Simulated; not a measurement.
# CuO: a relaxation

The task: find the equilibrium cell of CuO.

Method: DFT PBE+U, scalar-relativistic, plane waves, PAW.

1 further run of the same task is left out (set aside as unsound or not needed).

**1. The system as given**

It takes space group P4/mmm (No. 123, tetragonal). Conventional cell: a = 4.161 Å, b = 4.161 Å, c = 3.888 Å, α = 90.00°, β = 90.00°, γ = 90.00°. Cu (site symmetry 4/mmm) is surrounded by 6 O at 1.94 to 2.08 Å. Cu (site symmetry mmm) is surrounded by 4 O at 1.94 to 2.08 Å. Around O (site symmetry mmm) lie 4 Cu at 1.94 to 2.08 Å. O (site symmetry 4/mmm) is surrounded by 6 Cu at 1.94 to 2.08 Å.

Coordinates:

```
Cu O
1.0
     4.16094    0.00000    0.00000
     0.00000    4.16094    0.00000
     0.00000    0.00000    3.88764
Cu O
3 3
Cartesian
  0.0000 0.0000 0.0000
  0.0000 2.0805 1.9438
  2.0805 0.0000 1.9438
  0.0000 2.0805 0.0000
  2.0805 0.0000 0.0000
  0.0000 0.0000 1.9438
```

The structure comes from the Materials Project (structure only).

**2. A first look at the start**

The input, input.yaml:

```yaml
crystal:
  lattice:
    - [4.160937, 0.0, 0.0]
    - [0.0, 4.160937, 0.0]
    - [0.0, 0.0, 3.887643]
  atoms:
    - { symbol: Cu, position: [0.0, 0.0, 0.0], spin: 1.0 }
    - { symbol: Cu, position: [0.0, 0.5, 0.5], spin: 1.0 }
    - { symbol: Cu, position: [0.5, 0.0, 0.5], spin: 1.0 }
    - { symbol: O, position: [0.0, 0.5, 0.0] }
    - { symbol: O, position: [0.5, 0.0, 0.0] }
    - { symbol: O, position: [0.0, 0.0, 0.5] }
basis:
  ecutwfc: 420
kpoints:
  mp_grid: { grid: [4, 4, 6] }
hamiltonian:
  xc: pbe
  hubbard: { sites: [{ species: Cu, l: d, u_eff: 4.0 }] }
scf:
  occupations: { method: gaussian, width: 0.1 }
  lower_state_search: "off"
output:
  forces: true
  stress: true
  eigenvalues: true
  populations: true
magnetization:
  spin_polarized: true
```

Launch:

```bash
> dft run input.yaml --threads 1 --pin off --max-ram 2560MiB --backend cpu --events-out ev --progress --plain --runs-dir out
```

Log, cut to the lines that bear on the results:

```text
[...]
SCF converged after 43 iterations
Magnetization: 1.6204 μB (38.3102 up, 36.6898 down)
Absolute magnetization: 1.6671 μB (∫|ρ↑−ρ↓|, with the PAW one-centre terms)
Spin contamination: 0.0094 ħ² per cell (⟨S²⟩ above its minimum at these occupations)
Per-site moments (μB) at R_I (Å): [(0.3270068585165122, 0.80182636875), (0.2836310014471928, 0.80182636875), (0.2836310014471925, 0.80182636875), (0.2497529928332738, 0.80182636875), (0.2497529928332741, 0.80182636875), (0.17040591206782582, 0.80182636875)]
Free energy (F): -21569.417754 eV
[...]
E sigma→0 (E₀):  -21569.407630 eV
Entropy (-TS):   -0.020248 eV (-3.375 meV/atom)
Fermi energy:    9.604238 eV
[...]
  atom   4  O      0.00000000     0.00000000     0.00000000
  atom   5  O      0.00000000    -0.00000000     0.00000000
  atom   6  O     -0.00000000     0.00000000     0.00000000
[...]
--- Stress (GPa, compression-positive) ---
        4.185788      -0.000000       0.000000
       -0.000000       4.185788       0.000000
        0.000000       0.000000       5.790108
  P = ⅓ Tr σ = 4.7206 GPa (47.206 kbar)
--- Band table (eV; the first three rows and the last of 48) ---
[...]
Occupation matrices written to <dir>
--- Löwdin populations: 6 sites ---
  site symbol       q [e]    m [muB]
     0     Cu     17.8881     0.2842
     1     Cu     18.0955     0.2544
     2     Cu     18.0955     0.2544
     3      O      6.8623     0.3099
     4      O      6.8623     0.3099
     5      O      6.8770     0.2061
  spilling = 0.004256 (of n_electrons = 75.000000)
```

It took 42 s on 1 thread of Arm Neoverse V1, shared host; peak memory 0.43 GiB.

By site:

```csv
atom,moment in the atom's sphere (μB),Löwdin electrons
Cu1,0.33,17.89
Cu2,0.28,18.10
Cu3,0.28,18.10
O4,0.25,6.86
O5,0.25,6.86
O6,0.17,6.88
```

The Löwdin counts miss 0.32 of the 75 electrons, which the atomic orbitals do not span, so they are no charges.

The probe gives pressure 4.7 GPa, largest force 0.00 eV/Å, gap on this mesh none (metal). The gap decides the next run's mesh: 8×8×10 points.

(Part 1 of 3 ends here.)
